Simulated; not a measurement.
**Li3MnH: one candidate of a structure search**

Aim: relax a trial structure of Li3MnH and see where it ends.

Method: DFT PBE, scalar-relativistic, plane waves, PAW.

### 1 The system as given

The structure is cubic, space group Pm-3m (No. 221). The conventional cell has a = 3.916 Å, b = 3.916 Å, c = 3.916 Å, α = 90.00°, β = 90.00°, γ = 90.00°. Li (site symmetry 4/mmm) is surrounded by 2 H at 1.96 Å. Around Mn (site symmetry m-3m) lie 12 Li at 2.77 Å. H (site symmetry m-3m) has 6 Li at 1.96 Å as nearest neighbours.

As a file:

```cif
data_structure
_symmetry_space_group_name_H-M 'Pm-3m'
_symmetry_Int_Tables_number 221
_cell_length_a 3.9162
_cell_length_b 3.9162
_cell_length_c 3.9162
_cell_angle_alpha 90.000
_cell_angle_beta 90.000
_cell_angle_gamma 90.000
_cell_volume 60.06
loop_
_atom_site_label
_atom_site_type_symbol
_atom_site_symmetry_multiplicity
_atom_site_Wyckoff_symbol
_atom_site_fract_x
_atom_site_fract_y
_atom_site_fract_z
_atom_site_occupancy
Li1 Li 3 c 0.00000 0.50000 0.50000 1
Mn1 Mn 1 a 0.00000 0.00000 0.00000 1
H1 H 1 b 0.50000 0.50000 0.50000 1
```

The cell is invented: species swapped into a database cell of Ho3AlC (Pm-3m, No. 221), with Li on the Ho sites, Mn on the Al sites and H on the C sites. Lengths come from tabulated atomic sizes and are only a guess.

### 2 The guess as it stands, on a coarse mesh

Input file input.yaml:

```yaml
crystal:
  lattice:
    - [3.9162261, 0.0, 0.0]
    - [0.0, 3.9162261, 0.0]
    - [0.0, 0.0, 3.9162261]
  atoms:
    - { symbol: Li, position: [0.0, 0.5, 0.5] }
    - { symbol: Li, position: [0.5, 0.0, 0.5] }
    - { symbol: Li, position: [0.5, 0.5, 0.0] }
    - { symbol: Mn, position: [0.0, 0.0, 0.0], spin: 4.0 }
    - { symbol: H, position: [0.5, 0.5, 0.5] }
basis:
  ecutwfc: 420
kpoints:
  mp_grid: { grid: [4, 4, 4] }
hamiltonian:
  xc: pbe
scf:
  occupations: { method: gaussian, width: 0.1 }
  lower_state_search: "off"
output:
  forces: true
  stress: true
  eigenvalues: true
  populations: true
magnetization:
  spin_polarized: true
```

On the command line:

```sh
$ dft run input.yaml --threads 1 --pin off --max-ram 2048MiB --backend cpu --events-out ev --progress --plain --runs-dir out
```

The log of the run (excerpt; [...] marks lines left out):

```text
[...]
SCF converged after 11 iterations
Magnetization: 3.9124 μB (14.4562 up, 10.5438 down)
Absolute magnetization: 4.3964 μB (∫|ρ↑−ρ↓|, with the PAW one-centre terms)
Spin contamination: 0.3110 ħ² per cell (⟨S²⟩ above its minimum at these occupations)
Per-site moments (μB) at R_I (Å): [(-0.014071243546911133, 0.807721633125), (-0.014071243546910858, 0.807721633125), (-0.014071243546911244, 0.807721633125), (3.948846043959362, 1.1422908881875204), (0.027499189950212773, 0.807721633125)]
Free energy (F): -4527.665061 eV
[...]
E sigma→0 (E₀):  -4527.654673 eV
Entropy (-TS):   -0.020775 eV (-4.155 meV/atom)
Fermi energy:    5.177528 eV
[...]
--- Forces (eV/Å), atoms counted from 1 ---
[...]
--- Stress (GPa, compression-positive) ---
        3.688037      -0.000000      -0.000000
        0.000000       3.688037       0.000000
        0.000000       0.000000       3.688037
  P = ⅓ Tr σ = 3.6880 GPa (36.880 kbar)
--- Band table (eV; the first three rows and the last of 20) ---
  k-point 0 ↑: bands = ["-76.0580", "-44.8063", "-44.8063", "-44.8063", "-40.3272", "-40.2687", "-40.2687", "-0.9229", "2.5291", "2.5291", "2.7236", "2.7236", "2.7236", "4.5252", "6.8165", "6.8165", "6.8165", "12.5996", "12.5996", "15.3818"]
[...]
--- Löwdin populations: 5 sites ---
  site symbol       q [e]    m [muB]
     0     Li      2.6990    -0.0887
     1     Li      2.6990    -0.0887
     2     Li      2.6990    -0.0887
     3     Mn     14.7529     4.2985
     4      H      1.4760     0.0363
  spilling = 0.026962 (of n_electrons = 25.000000)
```

Run time: 3.4 s. Hardware: 1 thread of Intel Xeon Platinum 8488C (Sapphire Rapids), shared host; peak memory 0.36 GiB.

Site by site:

| atom | moment in the atom's sphere (μB) | Löwdin electrons |
| --- | --- | --- |
| Li1 | -0.01 | 2.70 |
| Li2 | -0.01 | 2.70 |
| Li3 | -0.01 | 2.70 |
| Mn4 | 3.95 | 14.75 |
| H5 | 0.03 | 1.48 |

The Löwdin counts miss 0.67 of the 25 electrons, which the atomic orbitals do not span, so they are no charges.

The probe gives pressure 3.7 GPa, largest force 0.00 eV/Å, gap on this mesh none (metal). The coarse relaxation is skipped.

[end of part 1 of 3]
